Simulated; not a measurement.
# GaH− (doublet): one geometry, many settings at distance Ga1–H2 = 3.738 Å, part 2 of 2

Gaussian basis; the settings change from run to run. The steps go on from the part before.

**5. BCCD on UHF/def2-SVP**

in.yaml reads:

```yaml
crystal:
  periodic: [false, false, false]
  atoms:
    - {symbol: Ga, position_ang: [0.000000, 0.000000, 0.000000]}
    - {symbol: H, position_ang: [0.000000, 0.000000, 3.738000]}
basis:
  gaussian: {orbitals: def2-SVP}
total_charge: -1
magnetization: {spin_polarized: true, initial_magnetization: 1}
correlation: {method: bccd, electrons: valence, diis_vectors: 12}
output: {forces: true}
```

Started as:

```console
$ dft run in.yaml --threads 1 --pin off --events-out ev --progress --plain --max-ram 2393MiB
```

The log of the run:

```text
Functional definition: HF
  name "HF"
  cite "Fock, Z. Phys. 61, 126 (1930) doi:10.1007/BF01340294"
  parent pbe
  exchange = exact_x
  correlation = 0
372 factors; integrals over basis functions are off by at most 2.1e-4 eV
mean field evaluation 1: about -52338.8278 eV, gradient 8.8e0 eV
mean field evaluation 2: about -52338.8308 eV, gradient 8.8e0 eV
mean field evaluation 4: about -52339.8121 eV, gradient 1.2e0 eV
mean field evaluation 8: about -52339.8385 eV, gradient 1.3e-1 eV
mean field evaluation 16: about -52340.0869 eV, gradient 9.5e-1 eV
mean field evaluation 32: about -52340.1260 eV, gradient 3.7e-2 eV
mean field evaluation 64: about -52339.8346 eV, gradient 2.0e-3 eV
mean field evaluation 96: about -52334.4183 eV, gradient 1.5e1 eV
mean field evaluation 128: about -52339.5977 eV, gradient 3.5e-1 eV
mean field evaluation 160: about -52339.9132 eV, gradient 2.3e0 eV
mean field evaluation 192: about -52339.8918 eV, gradient 1.9e-3 eV
mean field evaluation 224: about -52338.6377 eV, gradient 8.6e0 eV
mean field evaluation 256: about -52339.8937 eV, gradient 4.3e-1 eV
mean field evaluation 288: about -52339.0753 eV, gradient 7.3e-1 eV
mean field evaluation 320: about -52339.8655 eV, gradient 5.5e-1 eV
mean field evaluation 352: about -52339.9126 eV, gradient 4.4e-3 eV
mean field evaluation 384: about -52340.1253 eV, gradient 1.6e-1 eV
mean field evaluation 416: about -52338.5622 eV, gradient 3.2e-2 eV
mean field evaluation 448: about -52339.4633 eV, gradient 2.3e-4 eV
mean field evaluation 480: about -52337.3028 eV, gradient 3.0e0 eV
mean field evaluation 512: about -52338.4953 eV, gradient 1.1e-1 eV
mean field evaluation 544: about -52338.7109 eV, gradient 7.9e0 eV
mean field evaluation 576: about -52339.8346 eV, gradient 1.5e-2 eV
mean field evaluation 608: about -52339.4277 eV, gradient 1.7e0 eV
mean field evaluation 640: about -52340.1261 eV, gradient 1.0e-3 eV
mean field evaluation 672: about -52338.1992 eV, gradient 3.0e0 eV
mean field evaluation 704: about -52339.1126 eV, gradient 3.6e-4 eV
mean field evaluation 736: about -52338.5623 eV, gradient 3.9e-4 eV
mean field evaluation 768: about -52336.8874 eV, gradient 7.2e0 eV
mean field evaluation 800: about -52339.5749 eV, gradient 3.1e-1 eV
mean field evaluation 832: about -52339.5774 eV, gradient 1.1e-3 eV
mean field evaluation 864: about -52339.8851 eV, gradient 1.5e0 eV
mean field evaluation 896: about -52339.8115 eV, gradient 7.6e-1 eV
mean field evaluation 928: about -52338.3772 eV, gradient 3.5e0 eV
mean field evaluation 960: about -52338.6387 eV, gradient 1.2e0 eV
mean field evaluation 992: about -52338.3710 eV, gradient 3.6e0 eV
mean field evaluation 1024: about -52339.8351 eV, gradient 1.0e-1 eV
mean field evaluation 1056: about -52339.8739 eV, gradient 4.5e-1 eV
mean field evaluation 1088: about -52340.1126 eV, gradient 5.7e-1 eV
mean field evaluation 1120: about -52339.8882 eV, gradient 7.6e-1 eV
mean field evaluation 1152: about -52339.5544 eV, gradient 2.0e0 eV
mean field evaluation 1184: about -52339.4633 eV, gradient 9.3e-3 eV
mean field evaluation 1216: about -52339.9029 eV, gradient 4.2e-1 eV
mean field evaluation 1248: about -52338.5623 eV, gradient 3.1e-4 eV
mean field evaluation 1280: about -52339.1039 eV, gradient 3.5e-2 eV
mean field evaluation 1312: about -52339.5757 eV, gradient 1.7e-1 eV
mean field evaluation 1344: about -52338.5623 eV, gradient 4.2e-2 eV
mean field evaluation 1376: about -52339.8694 eV, gradient 3.5e-1 eV
mean field evaluation 1408: about -52339.8908 eV, gradient 8.3e-2 eV
mean field evaluation 1440: about -52339.4633 eV, gradient 7.0e-3 eV
mean field evaluation 1472: about -52337.4694 eV, gradient 5.3e-3 eV
mean field evaluation 1504: about -52339.6002 eV, gradient 4.0e0 eV
mean field evaluation 1536: about -52339.4293 eV, gradient 1.7e0 eV
mean field evaluation 1568: about -52336.2110 eV, gradient 1.5e1 eV
mean field evaluation 1600: about -52339.1126 eV, gradient 8.3e-4 eV
mean field evaluation 1632: about -52339.9126 eV, gradient 9.9e-4 eV
mean field evaluation 1664: about -52339.5774 eV, gradient 5.1e-3 eV
mean field evaluation 1696: about -52339.8885 eV, gradient 4.1e-1 eV
mean field evaluation 1728: about -52339.4633 eV, gradient 4.2e-2 eV
mean field evaluation 1760: about -52339.1037 eV, gradient 2.3e-1 eV
mean field evaluation 1792: about -52338.5020 eV, gradient 3.9e-1 eV
mean field evaluation 1824: about -52338.7377 eV, gradient 1.0e0 eV
mean field evaluation 1856: about -52339.8918 eV, gradient 1.1e-2 eV
mean field evaluation 1888: about -52339.5774 eV, gradient 3.7e-3 eV
mean field evaluation 1920: about -52339.4633 eV, gradient 1.8e-2 eV
mean field evaluation 1952: about -52340.1261 eV, gradient 1.0e-3 eV
mean field evaluation 1984: about -52338.1996 eV, gradient 3.0e0 eV
mean field evaluation 2016: about -52338.5623 eV, gradient 2.4e-4 eV
mean field evaluation 2048: about -52339.1126 eV, gradient 4.2e-4 eV
mean field evaluation 2080: about -52339.8261 eV, gradient 1.1e0 eV
mean field evaluation 2112: about -52339.4632 eV, gradient 3.9e-2 eV
mean field evaluation 2144: about -52339.5298 eV, gradient 3.2e0 eV
mean field evaluation 2176: about -52339.1009 eV, gradient 1.1e0 eV
mean field evaluation 2208: about -52339.1732 eV, gradient 2.6e0 eV
mean field evaluation 2240: about -52338.3994 eV, gradient 3.2e0 eV
mean field evaluation 2272: about -52339.5755 eV, gradient 1.2e-2 eV
mean field evaluation 2304: about -52339.8346 eV, gradient 2.7e-2 eV
mean field evaluation 2336: about -52339.8859 eV, gradient 2.8e-1 eV
mean field evaluation 2368: about -52339.9126 eV, gradient 1.4e-3 eV
mean field evaluation 2400: about -52340.0974 eV, gradient 1.5e0 eV
mean field evaluation 2432: about -52339.4631 eV, gradient 7.0e-2 eV
mean field evaluation 2464: about -52339.1122 eV, gradient 6.8e-2 eV
mean field evaluation 2496: about -52339.9026 eV, gradient 4.4e-1 eV
mean field evaluation 2528: about -52338.5623 eV, gradient 2.4e-3 eV
mean field evaluation 2560: about -52338.5067 eV, gradient 1.8e0 eV
mean field evaluation 2592: about -52339.1923 eV, gradient 4.7e0 eV
mean field evaluation 2624: about -52338.5618 eV, gradient 6.9e-2 eV
mean field evaluation 2656: about -52339.8603 eV, gradient 3.1e-1 eV
mean field evaluation 2688: about -52339.0821 eV, gradient 2.7e0 eV
mean field evaluation 2720: about -52338.3374 eV, gradient 1.6e-1 eV
mean field evaluation 2752: about -52339.4633 eV, gradient 5.1e-4 eV
mean field evaluation 2784: about -52337.2099 eV, gradient 1.2e1 eV
mean field evaluation 2816: about -52339.8452 eV, gradient 2.0e-1 eV
mean field evaluation 2848: about -52340.0308 eV, gradient 6.0e-1 eV
mean field evaluation 2880: about -52339.5771 eV, gradient 4.9e-2 eV
mean field evaluation 2912: about -52339.5774 eV, gradient 6.8e-3 eV
mean field evaluation 2944: about -52339.9118 eV, gradient 9.6e-2 eV
mean field evaluation 2976: about -52339.0994 eV, gradient 3.0e-1 eV
mean field evaluation 3008: about -52337.7781 eV, gradient 7.3e0 eV
mean field evaluation 3040: about -52338.5623 eV, gradient 1.4e-3 eV
mean field evaluation 3072: about -52338.1095 eV, gradient 7.7e0 eV
mean field evaluation 3104: about -52331.7112 eV, gradient 1.6e1 eV
mean field evaluation 3136: about -52337.4374 eV, gradient 1.1e1 eV
mean field evaluation 3168: about -52337.1521 eV, gradient 4.3e0 eV
mean field evaluation 3200: about -52339.8299 eV, gradient 6.6e-1 eV
mean field -52340.12605262 eV, -1923.4641550222 hartree, gradient 1.9e-6 eV, S^2 1.522253; 37 other end points of the search recorded, 0 dependent functions left out
determinant -52340.12605262 eV, -1923.4641550222 hartree, with singles and doubles -52345.37766764 eV, -1923.6571483143 hartree
determinant -52339.91261512 eV, -1923.4563113388 hartree, with singles and doubles -52345.27519830 eV, -1923.6533826358 hartree
determinant -52339.89178517 eV, -1923.4555458520 hartree, with singles and doubles -52344.83257168 eV, -1923.6371164075 hartree
determinant -52339.83457955 eV, -1923.4534435845 hartree, with singles and doubles -52345.42026502 eV, -1923.6587137393 hartree
determinant -52339.57737351 eV, -1923.4439914366 hartree, with singles and doubles -52344.54302007 eV, -1923.6264755821 hartree
determinant -52339.46329303 eV, -1923.4397990564 hartree, with singles and doubles -52344.43575472 eV, -1923.6225336530 hartree
determinant -52339.11262033 eV, -1923.4269120723 hartree, with singles and doubles -52344.56750739 eV, -1923.6273754744 hartree
determinant -52338.56230146 eV, -1923.4066882270 hartree, with singles and doubles -52343.92647890 eV, -1923.6038181117 hartree
determinant -52338.49568740 eV, -1923.4042402054 hartree, with singles and doubles -52344.01232376 eV, -1923.6069728524 hartree
determinant -52338.33802739 eV, -1923.3984463069 hartree, with singles and doubles -52343.75299294 eV, -1923.5974426204 hartree
determinant -52337.46935705 eV, -1923.3665232606 hartree, with singles and doubles -52343.10493721 eV, -1923.5736270116 hartree
determinant -52340.12605262 eV, -1923.4641550222 hartree, with singles and doubles -52345.43146983 eV, -1923.6591255083 hartree
determinant -52339.91261512 eV, -1923.4563113388 hartree, with singles and doubles -52345.38903084 eV, -1923.6575659042 hartree
determinant -52339.83457955 eV, -1923.4534435845 hartree, with singles and doubles -52345.43733790 eV, -1923.6593411561 hartree
mean field evaluation 3232: about -52339.8346 eV, gradient 3.7e-5 eV
9 core orbitals not correlated: weight in the atoms' cores, before any rotation towards them, 1.000 or more for the frozen orbitals, at most 0.000 for the correlated occupied ones
reference -52339.83457955 eV, -1923.4534435845 hartree; 8, 7 occupied and 20, 21 virtual orbitals, 372 factors
second order -5.27131889 eV of doubles, -0.00000000 eV of singles
cycle   1  -5.59428043 eV  change    8.5e-3 eV  update   4.6e-2
cycle   2  -5.57258512 eV  change    2.2e-2 eV  update   1.3e-2
cycle   3  -5.57522541 eV  change   -2.6e-3 eV  update   1.2e-2
cycle   4  -5.57017381 eV  change    5.1e-3 eV  update   8.2e-3
cycle   5  -5.57042055 eV  change   -2.5e-4 eV  update   6.4e-3
cycle   6  -5.57384337 eV  change   -3.4e-3 eV  update   4.7e-3
cycle   7  -5.57269966 eV  change    1.1e-3 eV  update   3.6e-3
cycle   8  -5.57422183 eV  change   -1.5e-3 eV  update   2.8e-3
cycle   9  -5.57303620 eV  change    1.2e-3 eV  update   2.0e-3
cycle  10  -5.57299926 eV  change    3.7e-5 eV  update   6.3e-4
cycle  11  -5.57265693 eV  change    3.4e-4 eV  update   2.9e-4
cycle  12  -5.57273651 eV  change   -8.0e-5 eV  update   8.4e-5
cycle  13  -5.57277091 eV  change   -3.4e-5 eV  update   2.5e-5
cycle  14  -5.57276207 eV  change    8.8e-6 eV  update   9.4e-6
cycle  15  -5.57276304 eV  change   -9.7e-7 eV  update   4.8e-6
cycle  16  -5.57276348 eV  change   -4.4e-7 eV  update   3.0e-6
cycle  17  -5.57276135 eV  change    2.1e-6 eV  update   2.0e-6
cycle  18  -5.57276205 eV  change   -7.0e-7 eV  update   1.4e-6
the calculation of the forces begins
Total energy: -52345.40734161 eV, -1923.6582388126 hartree
Atom 0 at     0.000000     0.000000     0.000000 Å, force    -0.000000    -0.000000     0.624235 eV/Å
Atom 1 at     0.000000     0.000000     3.738000 Å, force     0.000000    -0.000000    -0.624235 eV/Å
Dipole moment:    -0.000000     0.000000    -1.663068 e Å
```

Wall time 14 s (1 thread of Arm Neoverse V2, shared host).

From the report: ⟨S²⟩ of the determinant 0.776 (pure doublet: 0.75); correlation -5.5728 eV; largest double amplitude 0.19.

**6. CCSD(T)/aug-cc-pVDZ**

in.yaml reads:

```yaml
crystal:
  periodic: [false, false, false]
  atoms:
    - {symbol: Ga, position_ang: [0.000000, 0.000000, 0.000000]}
    - {symbol: H, position_ang: [0.000000, 0.000000, 3.738000]}
basis:
  gaussian: {orbitals: aug-cc-pVDZ}
total_charge: -1
magnetization: {spin_polarized: true, initial_magnetization: 1}
hamiltonian: {xc: {name: B3LYP}}
correlation: {method: ccsd_t, electrons: all}
accuracy: high
```

Launched as before.

The log of the run:

```text
Functional definition: B3LYP
  name "B3LYP"
  cite "Stephens, Devlin, Chabalowski & Frisch, J. Phys. Chem. 98, 11623 (1994) doi:10.1021/j100096a001"
  cite "Becke, Phys. Rev. A 38, 3098 (1988) doi:10.1103/PhysRevA.38.3098"
  cite "Lee, Yang & Parr, Phys. Rev. B 37, 785 (1988) doi:10.1103/PhysRevB.37.785"
  cite "Vosko, Wilk & Nusair, Can. J. Phys. 58, 1200 (1980) doi:10.1139/p80-159"
  parameter a0 = 0.2
  parameter ax = 0.72
  parameter ac = 0.81
  exchange = (1 - a0 - ax)*slater_x + ax*b88_x + a0*exact_x
  correlation = (1 - ac)*vwn_rpa_c + ac*lyp_c
788 factors; integrals over basis functions are off by at most 4.2e-9 eV
mean field evaluation 1: about -52389.8476 eV, gradient 1.3e1 eV
mean field evaluation 2: about -52389.8511 eV, gradient 1.3e1 eV
mean field evaluation 4: about -52391.6707 eV, gradient 5.5e0 eV
mean field evaluation 8: about -52392.5021 eV, gradient 5.8e-1 eV
mean field evaluation 16: about -52392.3658 eV, gradient 1.8e0 eV
mean field evaluation 32: about -52392.5178 eV, gradient 1.5e-1 eV
mean field evaluation 64: about -52390.6749 eV, gradient 5.7e0 eV
mean field evaluation 96: about -52392.5069 eV, gradient 1.9e-1 eV
mean field evaluation 128: about -52392.2028 eV, gradient 2.0e0 eV
mean field evaluation 160: about -52392.5178 eV, gradient 1.5e-1 eV
mean field -52392.51943044 eV, -1925.3895761435 hartree, gradient 2.9e-8 eV, S^2 0.859280; 13 other end points of the search recorded, 0 dependent functions left out
reference -52345.98362075 eV, -1923.6794166804 hartree; 17, 16 occupied and 28, 29 virtual orbitals, 788 factors
second order -2.54972377 eV of doubles, -0.36762087 eV of singles
cycle   1  -3.07942129 eV  change   -1.8e-1 eV  update   9.4e-2
cycle   2  -3.29293315 eV  change   -2.1e-1 eV  update   4.4e-2
cycle   3  -3.37830594 eV  change   -8.5e-2 eV  update   2.6e-2
cycle   4  -3.38549550 eV  change   -7.2e-3 eV  update   1.6e-2
cycle   5  -3.39889287 eV  change   -1.3e-2 eV  update   1.1e-2
cycle   6  -3.40319925 eV  change   -4.3e-3 eV  update   6.9e-3
cycle   7  -3.40273364 eV  change    4.7e-4 eV  update   4.1e-3
cycle   8  -3.40444766 eV  change   -1.7e-3 eV  update   2.0e-3
cycle   9  -3.40530254 eV  change   -8.5e-4 eV  update   8.6e-4
cycle  10  -3.40498135 eV  change    3.2e-4 eV  update   4.5e-4
cycle  11  -3.40501910 eV  change   -3.8e-5 eV  update   2.5e-4
cycle  12  -3.40499986 eV  change    1.9e-5 eV  update   1.3e-4
cycle  13  -3.40500123 eV  change   -1.4e-6 eV  update   6.9e-5
cycle  14  -3.40503437 eV  change   -3.3e-5 eV  update   3.9e-5
cycle  15  -3.40501084 eV  change    2.4e-5 eV  update   2.1e-5
cycle  16  -3.40501426 eV  change   -3.4e-6 eV  update   8.8e-6
cycle  17  -3.40501288 eV  change    1.4e-6 eV  update   4.5e-6
cycle  18  -3.40501297 eV  change   -9.1e-8 eV  update   2.7e-6
cycle  19  -3.40501264 eV  change    3.3e-7 eV  update   1.5e-6
cycle  20  -3.40501157 eV  change    1.1e-6 eV  update   8.0e-7
cycle  21  -3.40501096 eV  change    6.2e-7 eV  update   4.4e-7
cycle  22  -3.40501092 eV  change    3.4e-8 eV  update   2.2e-7
cycle  23  -3.40501078 eV  change    1.5e-7 eV  update   1.2e-7
cycle  24  -3.40501078 eV  change   -4.6e-9 eV  update   7.5e-8
cycle  25  -3.40501081 eV  change   -2.5e-8 eV  update   4.6e-8
cycle  26  -3.40501070 eV  change    1.1e-7 eV  update   8.3e-8
cycle  27  -3.40501069 eV  change    4.6e-9 eV  update   4.2e-8
cycle  28  -3.40501068 eV  change    1.7e-8 eV  update   1.9e-8
cycle  29  -3.40501068 eV  change   -5.4e-9 eV  update   1.1e-8
cycle  30  -3.40501068 eV  change  -7.7e-11 eV  update   5.0e-9
cycle  31  -3.40501068 eV  change   8.7e-10 eV  update   2.5e-9
perturbative correction -0.13307414 eV, -0.0048903845 hartree
Total energy: -52349.52170557 eV, -1923.8094388994 hartree
```

Wall time 26 s (1 thread of Arm Neoverse V2, shared host).

From the report: ⟨S²⟩ of the determinant 0.859 (pure doublet: 0.75); correlation -3.5381 eV; T1 0.023; largest double amplitude 0.10. The orbitals are Kohn-Sham ones, so correlation energy and T1 don't compare with those on Hartree-Fock orbitals.

**7. All runs side by side**

 † marks a result that the program doubts.

```
                                  level         correlated  functions  energy (eV)   time
                     MP2 on UHF/pcseg-2  outside noble gas         57  -52348.8895  6.5 s
        MRCISD+Q(relaxed)(1,5)/6-31G* †  outside noble gas         37  -52341.1943  2.5 s
                           HF/def2-SVPD                            46  -52340.2020  2.8 s
                   BCCD on UHF/def2-SVP            valence         37  -52345.4073   14 s
CCSD(T)/aug-cc-pVDZ (on B3LYP orbitals)                all         45  -52349.5217   26 s
```

**8. Outcome**

What follows sums up all 2 parts.

| quantity | value |
| --- | --- |
| runs | 5 |
| quickest | MRCISD+Q(relaxed)(1,5)/6-31G* †, 2.5 s |
| slowest | CCSD(T)/aug-cc-pVDZ (on B3LYP orbitals), 26 s |

What this shows: Total energies in different bases, with other cores or another treatment of relativity can't be set against each other. CCSD(T)/aug-cc-pVDZ (on B3LYP orbitals) took 10 times as long as MRCISD+Q(relaxed)(1,5)/6-31G* †; the jobs differ in more than the method.
